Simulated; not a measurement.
# ZnIn2O4: exchanged sites

This session takes ZnIn2O4 and sets out to find the cost of antisite disorder.

Method: DFT PBE, scalar-relativistic, plane waves, PAW.

1 further run of the same task is left out (set aside as unsound or not needed). Runs told in other sessions of the task aren't counted.

### 1 Starting point

It takes space group Fd-3m (No. 227, cubic). Conventional cell: a = 9.045 Å, b = 9.045 Å, c = 9.045 Å, α = 90.00°, β = 90.00°, γ = 90.00°. Zn (site symmetry -43m) has 4 O at 2.05 Å in its first shell of neighbours. In (site symmetry -3m) has 6 O at 2.21 Å in its first shell of neighbours. O (site symmetry 3m) is surrounded by 1 Zn at 2.05 Å and 3 In at 2.21 Å.

Coordinates:

```cif
data_structure
_symmetry_space_group_name_H-M 'Fd-3m:1'
_symmetry_Int_Tables_number 227
_cell_length_a 9.0446
_cell_length_b 9.0446
_cell_length_c 9.0446
_cell_angle_alpha 90.000
_cell_angle_beta 90.000
_cell_angle_gamma 90.000
_cell_volume 739.90
loop_
_atom_site_label
_atom_site_type_symbol
_atom_site_symmetry_multiplicity
_atom_site_Wyckoff_symbol
_atom_site_fract_x
_atom_site_fract_y
_atom_site_fract_z
_atom_site_occupancy
Zn1 Zn 8 b 0.25000 0.75000 0.25000 1
In1 In 16 c 0.87500 0.87500 0.12500 1
O1 O 32 e 0.38116 0.88116 0.38116 1
```

It goes back to an entry of the Materials Project, which need not be the stable form.

This cell was relaxed beforehand with the same method: volume 13.21 Å³/atom, gap on the mesh 1.19 eV.

Reference energy of this cell: -33570.0136 eV (14 atoms, 6×6×6 mesh, zero smearing).

### 2 Cell: In and Zn exchanged on 3 pairs of sites drawn at random in a supercell of the crystal

In a supercell of the relaxed crystal with 28 atoms, 3 In and as many Zn trade places (38 % of the In sites); all atoms are shaken by 0.02 Å.

The cell holds 8 In, 4 Zn, 16 O: a = 6.396 Å, b = 6.396 Å, c = 9.045 Å, α = 90.00°, β = 90.00°, γ = 90.00°.

### 3 Relaxing on a coarse mesh

Cell and atoms move without symmetry, on a coarse mesh with loose thresholds.

input.yaml

```yaml
crystal:
  lattice:
    - [4.5223098186, 4.5223098186, 0.0]
    - [-4.5223098186, 4.5223098186, 0.0]
    - [0.0, 0.0, 9.0446196372]
  atoms:
    - { symbol: In, position: [0.5072240859, 0.999303142, 0.2504915535] }
    - { symbol: Zn, position: [0.004236277, 0.4999838698, 0.7529012238] }
    - { symbol: In, position: [0.5036581909, 0.5041762075, 0.5006251245] }
    - { symbol: In, position: [0.9972531355, 0.998255741, 0.0012037817] }
    - { symbol: In, position: [0.7522887091, 0.0071525532, 0.6215774068] }
    - { symbol: Zn, position: [0.2530462756, 0.4979331085, 0.1250319285] }
    - { symbol: Zn, position: [0.9970052796, 0.2510134298, 0.3773017668] }
    - { symbol: In, position: [0.5003194287, 0.7522870193, 0.8777273864] }
    - { symbol: In, position: [0.002415872, 0.7484704403, 0.3727033947] }
    - { symbol: In, position: [0.4951340574, 0.2487323938, 0.8732618301] }
    - { symbol: In, position: [0.2529224296, 0.0016956296, 0.6281628858] }
    - { symbol: Zn, position: [0.752313315, 0.500593214, 0.1275701172] }
    - { symbol: O, position: [0.762363892, 0.0001446331, 0.3851580673] }
    - { symbol: O, position: [0.2649558378, 0.5001176963, 0.8793784634] }
    - { symbol: O, position: [0.9937405926, 0.2311868499, 0.6179762998] }
    - { symbol: O, position: [0.4960308956, 0.7367662177, 0.1176512815] }
    - { symbol: O, position: [0.9990430733, 0.7638896793, 0.6162448016] }
    - { symbol: O, position: [0.5025624323, 0.2640950886, 0.1189519724] }
    - { symbol: O, position: [0.2388739196, 0.9959831686, 0.3834542128] }
    - { symbol: O, position: [0.7446777079, 0.4979720441, 0.8777081698] }
    - { symbol: O, position: [0.2694472076, 0.0021709734, 0.8707950456] }
    - { symbol: O, position: [0.7684883291, 0.4978650986, 0.3713719003] }
    - { symbol: O, position: [0.5032194593, 0.2393834401, 0.6300024314] }
    - { symbol: O, position: [0.0035422491, 0.7346045642, 0.1309593691] }
    - { symbol: O, position: [0.7351131855, 0.9997181399, 0.8678814381] }
    - { symbol: O, position: [0.2401199411, 0.5060799949, 0.367450672] }
    - { symbol: O, position: [0.5024838868, 0.7625839288, 0.6320783095] }
    - { symbol: O, position: [0.9980340953, 0.2624519922, 0.1327616804] }
  symmetry: { detect: false }
basis:
  ecutwfc: 420
kpoints:
  mp_grid: { grid: [2, 2, 2], shift: [0.5, 0.5, 0.5] }
hamiltonian:
  xc: pbe
scf:
  occupations: { method: gaussian, width: 0.1 }
  lower_state_search: "off"
output:
  forces: true
  stress: true
  eigenvalues: true
relax:
  adjacent_minimum: "off"
  f_tol: 0.04
  max_steps: 50
  cell: { stress_tol: 0.3 }
```

On the command line:

```bash
$ dft run input.yaml --threads 4 --pin off --max-ram 9216MiB --backend cpu --events-out ev --progress --plain --runs-dir out
```

The program printed (excerpt; [...] marks lines left out):

```text
Warning: RAYON_NUM_THREADS=4 ignored (pool sized by the plan → 4); use --threads N
[...]
Pseudopotentials: kind: paw
Pseudopotential: In, paw, valence charge 13, recommended cutoff 420 eV (normal), In.paw
Pseudopotential: Zn, paw, valence charge 12, recommended cutoff 420 eV (normal), Zn.paw
Pseudopotential: O, paw, valence charge 6, recommended cutoff 420 eV (normal), O.paw
Functional definition: PBE
[...]
Crystal: 28 atoms, lattice volume = 369.948 Å³
Basis set: ecut = 420 eV, 7267 PW (Γ), exchange–correlation on 90×90×128 points (8 copies of the dense FFT grid, shifted against one another)
Bands: 152, of which v1, the nominal top of the filled ones, is band 124 counted from 1 (123 counted from 0)
[...]
relax step   4: F+E_penalty+E_count = -67139.18837173 eV  Δ(F+E_penalty+E_count) = -1.609e-2 eV  max|allowed force component| = 5.384e-2 eV/Å  Δτ_max = 0.0257 Å  P = +0.069 GPa  Ω = 368.697 Å³  energy of the carried Pulay correction = +4.905e-3 eV  (7 SCF iters, dr2 threshold 2.12e-6 eV, accepted)
[...]
relax step   5: F+E_penalty+E_count = -67139.18892402 eV  Δ(F+E_penalty+E_count) = -5.523e-4 eV  max|allowed force component| = 4.528e-3 eV/Å  Δτ_max = 0.0075 Å  P = -0.006 GPa  Ω = 368.948 Å³  energy of the carried Pulay correction = +3.919e-3 eV  (7 SCF iters, dr2 threshold 1.81e-7 eV, accepted)
[...]
SCF iter   4: F=-67139.183409 eV  HF=-67139.183409 eV  |F-HF|=1.44e-9  |Δ(HF+E_count)|=   4.97e-6  Δρ=1.46e-6  dr2=5.53e-9  ethr=4.06e-12  ⟨swp⟩=6.8  Hψ=2526  notcnv=0
[...]
```

(Part 1 of 4 ends here.)

Wall-clock times: PBE cell relaxation (3 runs, 14 to 28 atoms), 21 to 61 s each; PBE single point (28 atoms), 61 s. They ran on 4 threads of AMD EPYC (Zen 3) or Intel Xeon 6975P-C (Granite Rapids). The times give a sense of scale, and aren't a controlled comparison. The hosts were shared, so the times are rough. The program was a development build.
